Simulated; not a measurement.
MoRh under changes of volume

One of the cells (15.015 Å³/atom); the others are scaled copies at fixed shape and fractional positions:

```
Rh Mo
1.0
     2.79543    0.00000    0.00000
    -1.39772    2.42092    0.00000
     0.00000    0.00000    4.43737
Rh Mo
1 1
Cartesian
  0.0000 1.6139 0.0000
  0.0000 0.0000 2.2187
```

The cell comes from a database or a generator and needn't be the stable form of this composition.

* Program: an electronic-structure code
* Functional: PBEsol
* Potentials or basis: built-in PAW
* Cutoff: 420 eV (not typed: the program's choice for these potentials)
* k mesh: 11 × 11 × 6
* Occupations: fermi-dirac, width 0.05 eV
* Spin: no spin polarisation

| volume (Å³/atom) | energy over the lowest point (meV/atom) | pressure (GPa) |
| --- | --- | --- |
| 14.114 | ? | ? |
| 14.414 | 0.00 | -2.2 |
| 14.715 | 9.52 | -7.7 |
| 15.015 | 28.75 | -12.6 |
| 15.315 | 56.60 | -16.9 |
| 15.616 | 92.11 | -20.8 |
| 15.916 | 134.38 | -24.2 |

Q: What does the run at 14.114 Å³/atom give?

A: Energy over the lowest point 1.42 meV/atom; pressure 4.0 GPa.

Worked out: A Birch-Murnaghan fit of order 3 (a polynomial in V^(-2/3)) to the other rows has its minimum at 14.30 Å³/atom, just outside them, with B0 = V·E''(V) = 291 GPa and B' = 4.7 at fixed shape and positions, which overstates the stiffness. It gives 1.44 meV/atom at 14.114 Å³/atom, against the run's 1.42, and -dE/dV = 3.9 GPa, against 4.0.

Energies are extrapolated to zero smearing.

Caveats: the PAW data sets come from PBE, with cores solved anew for the run's functional, which leaves a small shift of forces and pressure.

Timing: 7 timed runs behind this (PBEsol single point; inputs of 2 atoms) needed 2.1 to 4.3 s of wall time each (median 2.4 s), on one thread of Intel Xeon at 2.3 GHz. Launch command: `dft run input.yaml --threads 1 --pin off --max-ram 3584MiB --backend cpu --events-out ev --progress --plain --runs-dir out`. The hosts were shared, so the times are rough. The program was a development build.
